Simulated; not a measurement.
# CdAg: a two-dimensional strain map, part 3 of 3

The task, for CdAg: map the energy over biaxial and axial strain.

DFT PBEsol, scalar-relativistic, plane waves, PAW. Earlier steps stand in the parts before.

## (20) At p = 0.025, q = 0.000

input.yaml reads:

```yaml
crystal:
  lattice:
    - [3.41325, 0.0, 0.0]
    - [0.0, 3.41325, 0.0]
    - [0.0, 0.0, 3.33]
  atoms:
    - { symbol: Cd, position: [0.5, 0.5, 0.5] }
    - { symbol: Ag, position: [0.0, 0.0, 0.0] }
basis:
  ecutwfc: 420
kpoints:
  mp_grid: { grid: [14, 14, 14] }
hamiltonian:
  xc: pbesol
scf:
  occupations: { method: gaussian, width: 0.15 }
output:
  forces: true
  stress: true
  eigenvalues: true
```

On the command line:

```console
dft run input.yaml --threads 1 --pin off --max-ram 2560MiB --backend cpu --events-out ev --progress --plain --runs-dir out
```

What it wrote, cut to the lines that bear on the results:

```text
[...]
SCF converged after 6 iterations
Free energy (F): -15706.422484 eV
[...]
E sigma→0 (E₀):  -15706.419481 eV
Entropy (-TS):   -0.006006 eV (-3.003 meV/atom)
Fermi energy:    15.617878 eV
[...]
--- Forces (eV/Å), atoms counted from 1 ---
  atom   1  Cd     0.00000000     0.00000000     0.00000000
  atom   2  Ag     0.00000000     0.00000000     0.00000000
[...]
--- Stress (GPa, compression-positive) ---
       -5.554695       0.000000       0.000000
        0.000000      -5.554695       0.000000
        0.000000       0.000000      -5.426754
  P = ⅓ Tr σ = -5.5120 GPa (-55.120 kbar)
--- Band table (eV; the first three rows and the last of 288) ---
  k-point 0: bands = ["-87.0603", "-76.6299", "-48.1379", "-48.1379", "-48.1375", "-40.1249", "-40.1249", "-40.1179", "6.4024", "6.4287", "7.0192", "7.0571", "7.0571", "7.1393", "10.5683", "10.6253", "11.4073", "11.4294", "11.4294", "20.2589", "20.2589", "20.9239", "24.4984", "25.8549"]
[...]
```

It took 12 s on 1 thread of Arm Neoverse V1, shared host; peak memory 0.46 GiB.

## (21) Point p = 0.025, q = 0.050

Changes to input.yaml since step 20:

```diff
@@ -4,3 +4,3 @@
     - [0.0, 3.41325, 0.0]
-    - [0.0, 0.0, 3.33]
+    - [0.0, 0.0, 3.4965]
   atoms:
```

On the command line:

```console
dft run input.yaml --threads 1 --pin off --max-ram 2560MiB --backend cpu --events-out ev --progress --plain --runs-dir out
```

What it wrote, cut to the lines that bear on the results:

```text
[...]
SCF converged after 6 iterations
Free energy (F): -15706.339040 eV
[...]
E sigma→0 (E₀):  -15706.335874 eV
Entropy (-TS):   -0.006331 eV (-3.165 meV/atom)
Fermi energy:    14.645676 eV
[...]
--- Forces (eV/Å), atoms counted from 1 ---
  atom   1  Cd     0.00000000     0.00000000     0.00000000
  atom   2  Ag    -0.00000000     0.00000000     0.00000000
[...]
--- Stress (GPa, compression-positive) ---
       -8.262620       0.000000       0.000000
        0.000000      -8.262620       0.000000
        0.000000       0.000000      -8.020418
  P = ⅓ Tr σ = -8.1819 GPa (-81.819 kbar)
--- Band table (eV; the first three rows and the last of 288) ---
  k-point 0: bands = ["-87.9623", "-77.4714", "-49.0404", "-49.0404", "-49.0401", "-40.9689", "-40.9639", "-40.9639", "5.5901", "5.6129", "6.1433", "6.1433", "6.1730", "6.5169", "9.7526", "9.7986", "10.5295", "10.5295", "10.5495", "19.0036", "19.6189", "19.6189", "22.9518", "24.6520"]
[...]
```

Wall time 12 s (1 thread of Arm Neoverse V1, shared host); peak memory 0.47 GiB.

## (22) At p = 0.050, q = -0.025

Changes to input.yaml since step 21:

```diff
@@ -2,5 +2,5 @@
   lattice:
-    - [3.41325, 0.0, 0.0]
-    - [0.0, 3.41325, 0.0]
-    - [0.0, 0.0, 3.4965]
+    - [3.4965, 0.0, 0.0]
+    - [0.0, 3.4965, 0.0]
+    - [0.0, 0.0, 3.24675]
   atoms:
```

On the command line:

```console
dft run input.yaml --threads 1 --pin off --max-ram 2560MiB --backend cpu --events-out ev --progress --plain --runs-dir out
```

What it wrote, cut to the lines that bear on the results:

```text
[...]
SCF converged after 6 iterations
Free energy (F): -15706.384788 eV
[...]
E sigma→0 (E₀):  -15706.381491 eV
Entropy (-TS):   -0.006593 eV (-3.296 meV/atom)
Fermi energy:    15.126394 eV
[...]
--- Forces (eV/Å), atoms counted from 1 ---
  atom   1  Cd     0.00000000    -0.00000000     0.00000000
  atom   2  Ag    -0.00000000     0.00000000     0.00000000
[...]
--- Stress (GPa, compression-positive) ---
       -6.981717       0.000000       0.000000
        0.000000      -6.981717       0.000000
        0.000000       0.000000      -6.380631
  P = ⅓ Tr σ = -6.7814 GPa (-67.814 kbar)
--- Band table (eV; the first three rows and the last of 288) ---
  k-point 0: bands = ["-87.4918", "-77.0273", "-48.5694", "-48.5694", "-48.5686", "-40.5266", "-40.5266", "-40.5070", "5.9728", "6.0628", "6.5514", "6.6632", "6.6632", "6.8437", "10.1051", "10.2793", "10.9638", "11.0349", "11.0349", "19.3376", "19.3376", "21.3378", "23.3647", "24.8688"]
[...]
```

Wall time 12 s (1 thread of Arm Neoverse V1, shared host); peak memory 0.47 GiB.

## (23) At p = 0.050, q = 0.025

Changes to input.yaml since step 22:

```diff
@@ -4,3 +4,3 @@
     - [0.0, 3.4965, 0.0]
-    - [0.0, 0.0, 3.24675]
+    - [0.0, 0.0, 3.41325]
   atoms:
```

On the command line:

```console
dft run input.yaml --threads 1 --pin off --max-ram 2560MiB --backend cpu --events-out ev --progress --plain --runs-dir out
```

What it wrote, cut to the lines that bear on the results:

```text
[...]
SCF converged after 7 iterations
Free energy (F): -15706.284656 eV
[...]
E sigma→0 (E₀):  -15706.281180 eV
Entropy (-TS):   -0.006952 eV (-3.476 meV/atom)
Fermi energy:    14.183375 eV
[...]
--- Forces (eV/Å), atoms counted from 1 ---
  atom   1  Cd     0.00000000     0.00000000     0.00000000
  atom   2  Ag     0.00000000    -0.00000000     0.00000000
[...]
--- Stress (GPa, compression-positive) ---
       -9.177243       0.000000       0.000000
        0.000000      -9.177243       0.000000
        0.000000       0.000000      -9.200284
  P = ⅓ Tr σ = -9.1849 GPa (-91.849 kbar)
--- Band table (eV; the first three rows and the last of 288) ---
  k-point 0: bands = ["-88.3930", "-77.8714", "-49.4714", "-49.4713", "-49.4713", "-41.3682", "-41.3682", "-41.3629", "5.1972", "5.2220", "5.7070", "5.7365", "5.7365", "6.2222", "9.3625", "9.4090", "10.1015", "10.1227", "10.1227", "18.7007", "18.7007", "19.3164", "22.2333", "23.9553"]
[...]
```

Wall time 13 s (1 thread of Arm Neoverse V1, shared host); peak memory 0.47 GiB.

## (24) p = -0.025, q = -0.025

Changes to input.yaml since step 23:

```diff
@@ -2,5 +2,5 @@
   lattice:
-    - [3.4965, 0.0, 0.0]
-    - [0.0, 3.4965, 0.0]
-    - [0.0, 0.0, 3.41325]
+    - [3.24675, 0.0, 0.0]
+    - [0.0, 3.24675, 0.0]
+    - [0.0, 0.0, 3.24675]
   atoms:
```

On the command line:

```console
dft run input.yaml --threads 1 --pin off --max-ram 2560MiB --backend cpu --events-out ev --progress --plain --runs-dir out
```

What it wrote, cut to the lines that bear on the results:

```text
[...]
SCF converged after 6 iterations
Free energy (F): -15706.434179 eV
[...]
E sigma→0 (E₀):  -15706.432211 eV
Entropy (-TS):   -0.003937 eV (-1.968 meV/atom)
Fermi energy:    18.375568 eV
[...]
--- Forces (eV/Å), atoms counted from 1 ---
  atom   1  Cd     0.00000000    -0.00000000    -0.00000000
  atom   2  Ag    -0.00000000     0.00000000     0.00000000
[...]
--- Stress (GPa, compression-positive) ---
        6.384385       0.000000       0.000000
        0.000000       6.384385       0.000000
        0.000000       0.000000       6.384385
  P = ⅓ Tr σ = 6.3844 GPa (63.844 kbar)
--- Band table (eV; the first three rows and the last of 120) ---
  k-point 0: bands = ["-84.5441", "-74.2532", "-45.6219", "-45.6219", "-45.6219", "-37.7447", "-37.7447", "-37.7447", "8.6403", "8.6403", "8.9077", "9.5122", "9.5122", "9.5122", "12.9258", "12.9258", "13.9294", "13.9294", "13.9294", "23.4675", "23.4675", "23.4675", "28.9326", "29.7081"]
[...]
```

Wall time 4.8 s (1 thread of Arm Neoverse V1, shared host); peak memory 0.35 GiB.

## (25) p = -0.025, q = 0.025

Changes to input.yaml since step 24:

```diff
@@ -4,3 +4,3 @@
     - [0.0, 3.24675, 0.0]
-    - [0.0, 0.0, 3.24675]
+    - [0.0, 0.0, 3.41325]
   atoms:
@@ -20 +20,5 @@
   eigenvalues: true
+  write_density: true
+  write_potential: true
+  elf: true
+  volumetric_format: npy
```

On the command line:

```console
dft run input.yaml --threads 1 --pin off --max-ram 2560MiB --backend cpu --events-out ev --progress --plain --runs-dir out
```

What it wrote, cut to the lines that bear on the results:

```text
Warning: RAYON_NUM_THREADS=1 ignored (pool sized by the plan → 1); use --threads N
[...]
[... 4 set-up lines as earlier in the session ...]
[...]
Crystal: 2 atoms, lattice volume = 35.980 Å³
[...]
Entropy (-TS):   -0.004953 eV (-2.477 meV/atom)
Fermi energy:    17.206360 eV
[...]
--- Forces (eV/Å), atoms counted from 1 ---
  atom   1  Cd     0.00000000    -0.00000000    -0.00000000
  atom   2  Ag    -0.00000000     0.00000000     0.00000000
[...]
--- Stress (GPa, compression-positive) ---
        0.550411      -0.000000      -0.000000
       -0.000000       0.550411      -0.000000
       -0.000000      -0.000000       0.892625
  P = ⅓ Tr σ = 0.6645 GPa (6.645 kbar)
--- Band table (eV; the first three rows and the last of 288) ---
[... band rows left out ...]
[...]
```

Run time: 15 s. Hardware: 1 thread of Arm Neoverse V1, shared host; peak memory 0.44 GiB.

Density in a lattice plane of the grid's cell (edges 3.25 and 3.41 Å, at 0.000 of the third edge), which holds Ag.

Ten even steps from ' ' (0.12 e/Å³) to '@' (21.12 e/Å³):
```
%%%%**==::..                      ..::==**%%
**++==--..                          ..--==++
----::....                          ....::--
......                                  ....
                                            
                                            
                                            
                                            
                                            
                                            
                                            
                                            
                                            
                                            
                                            
......                                  ....
----::....                          ....::--
**++==--..                          ..--==++
%%%%**==::..                      ..::==**%%
@@@@##++::..                      ..::++##@@
```
Columns run along the first of these edges and rows up along the second, over one cell in 22 and 20 even steps from the bottom left corner. Atoms in the plane (fractional): Ag at (0.00, 0.00).

ELF in the same plane.

Ten even steps from '0' (0.17) to '9' (0.87):
```
9876532100000001235678
7765431000000000134567
6654321000000000123456
4443210000000000012344
2221100000000000001122
1100000000000000000001
0000000000000000000000
0000000000000000000000
0000000000000000000000
0000000000000000000000
0000000000000000000000
0000000000000000000000
0000000000000000000000
1100000000000000000001
2221100000000000001122
4443210000000000012344
6654321000000000123456
7765431000000000134567
9876532100000001235678
9986542100000001245689
```
Columns run along the first of these edges and rows up along the second, over one cell in 22 and 20 even steps from the bottom left corner. Atoms in the plane (fractional): Ag at (0.00, 0.00).

Both are smooth fields of the valence electrons: close to the nuclei they are not physical.

## (26) At p = 0.025, q = -0.025

Changes to input.yaml since step 25:

```diff
@@ -2,5 +2,5 @@
   lattice:
-    - [3.24675, 0.0, 0.0]
-    - [0.0, 3.24675, 0.0]
-    - [0.0, 0.0, 3.41325]
+    - [3.41325, 0.0, 0.0]
+    - [0.0, 3.41325, 0.0]
+    - [0.0, 0.0, 3.24675]
   atoms:
@@ -20,5 +20 @@
   eigenvalues: true
-  write_density: true
-  write_potential: true
-  elf: true
-  volumetric_format: npy
```

On the command line:

```console
dft run input.yaml --threads 1 --pin off --max-ram 2560MiB --backend cpu --events-out ev --progress --plain --runs-dir out
```

What it wrote, cut to the lines that bear on the results:

```text
[...]
SCF converged after 6 iterations
Free energy (F): -15706.449375 eV
[...]
E sigma→0 (E₀):  -15706.446630 eV
Entropy (-TS):   -0.005490 eV (-2.745 meV/atom)
Fermi energy:    16.129515 eV
[...]
--- Forces (eV/Å), atoms counted from 1 ---
  atom   1  Cd     0.00000000    -0.00000000     0.00000000
  atom   2  Ag    -0.00000000     0.00000000     0.00000000
[...]
--- Stress (GPa, compression-positive) ---
       -3.887511       0.000000       0.000000
        0.000000      -3.887511       0.000000
        0.000000       0.000000      -3.336481
  P = ⅓ Tr σ = -3.7038 GPa (-37.038 kbar)
--- Band table (eV; the first three rows and the last of 288) ---
  k-point 0: bands = ["-86.5768", "-76.1738", "-47.6545", "-47.6545", "-47.6531", "-39.6708", "-39.6708", "-39.6555", "6.8155", "6.8733", "7.4673", "7.4769", "7.5524", "7.5524", "10.9715", "11.0990", "11.8747", "11.9211", "11.9211", "20.6055", "20.6055", "21.9893", "25.1193", "26.3509"]
[...]
```

It took 11 s on 1 thread of Arm Neoverse V1, shared host; peak memory 0.46 GiB.

## (27) At p = 0.025, q = 0.025

Changes to input.yaml since step 26:

```diff
@@ -4,3 +4,3 @@
     - [0.0, 3.41325, 0.0]
-    - [0.0, 0.0, 3.24675]
+    - [0.0, 0.0, 3.41325]
   atoms:
```

On the command line:

```console
dft run input.yaml --threads 1 --pin off --max-ram 2560MiB --backend cpu --events-out ev --progress --plain --runs-dir out
```

What it wrote, cut to the lines that bear on the results:

```text
[...]
SCF converged after 6 iterations
Free energy (F): -15706.384623 eV
[...]
E sigma→0 (E₀):  -15706.381527 eV
Entropy (-TS):   -0.006192 eV (-3.096 meV/atom)
Fermi energy:    15.126222 eV
[...]
--- Forces (eV/Å), atoms counted from 1 ---
  atom   1  Cd     0.00000000    -0.00000000     0.00000000
  atom   2  Ag    -0.00000000     0.00000000     0.00000000
[...]
--- Stress (GPa, compression-positive) ---
       -6.993591      -0.000000       0.000000
        0.000000      -6.993591       0.000000
        0.000000       0.000000      -6.993591
  P = ⅓ Tr σ = -6.9936 GPa (-69.936 kbar)
--- Band table (eV; the first three rows and the last of 120) ---
  k-point 0: bands = ["-87.5218", "-77.0620", "-48.5996", "-48.5996", "-48.5996", "-40.5554", "-40.5554", "-40.5554", "6.0012", "6.0012", "6.5879", "6.5879", "6.5879", "6.8198", "10.1770", "10.1770", "10.9662", "10.9662", "10.9662", "19.9305", "19.9305", "19.9305", "23.7871", "25.3839"]
[...]
```

Wall time 5.2 s (1 thread of Arm Neoverse V1, shared host); peak memory 0.37 GiB.

## (28) All points together

Energy above the undisturbed cell in meV/atom; points alike by symmetry are filled in, and a dash was not computed:

```
 p \ q  -0.050  -0.025  0.000  0.025  0.050
-0.050   113.9    71.2   39.7   17.5    4.4
-0.025    39.3    16.4    3.4   -2.2   -1.3
 0.000     5.1    -1.6    0.0    8.1   21.0
 0.025     2.3     8.8   22.2   41.1   63.9
 0.050    23.6    41.1   63.8   91.1  121.8
```

Pressure in GPa:

| p \ q | -0.050 | -0.025 | 0.000 | 0.025 | 0.050 |
| --- | --- | --- | --- | --- | --- |
| -0.050 | 19.0 | 14.2 | 10.2 | 6.7 | 3.7 |
| -0.025 | 10.1 | 6.4 | 3.3 | 0.7 | -1.6 |
| 0.000 | 3.4 | 0.6 | -1.8 | -3.8 | -5.4 |
| 0.025 | -1.5 | -3.7 | -5.5 | -7.0 | -8.2 |
| 0.050 | -5.1 | -6.8 | -8.1 | -9.2 | -10.0 |

## (29) Summary of results

What follows sums up all 3 parts.

| quantity | value |
| --- | --- |
| highest point | 121.8 meV/atom at (p, q) = (0.050, 0.050) |
| lowest point away from the origin | -2.2 meV/atom at (-0.025, 0.025) |

What this shows: Of the points run, the lowest is (-0.025, 0.025), 2.2 meV/atom below the undisturbed cell, which was taken as given and not relaxed at this level. At |p| = |q| = 0.050, points where p and q have the same sign cost 117.9 meV/atom on average, those of opposite sign 14.0: stretching in the plane is cheaper with a contraction along z.
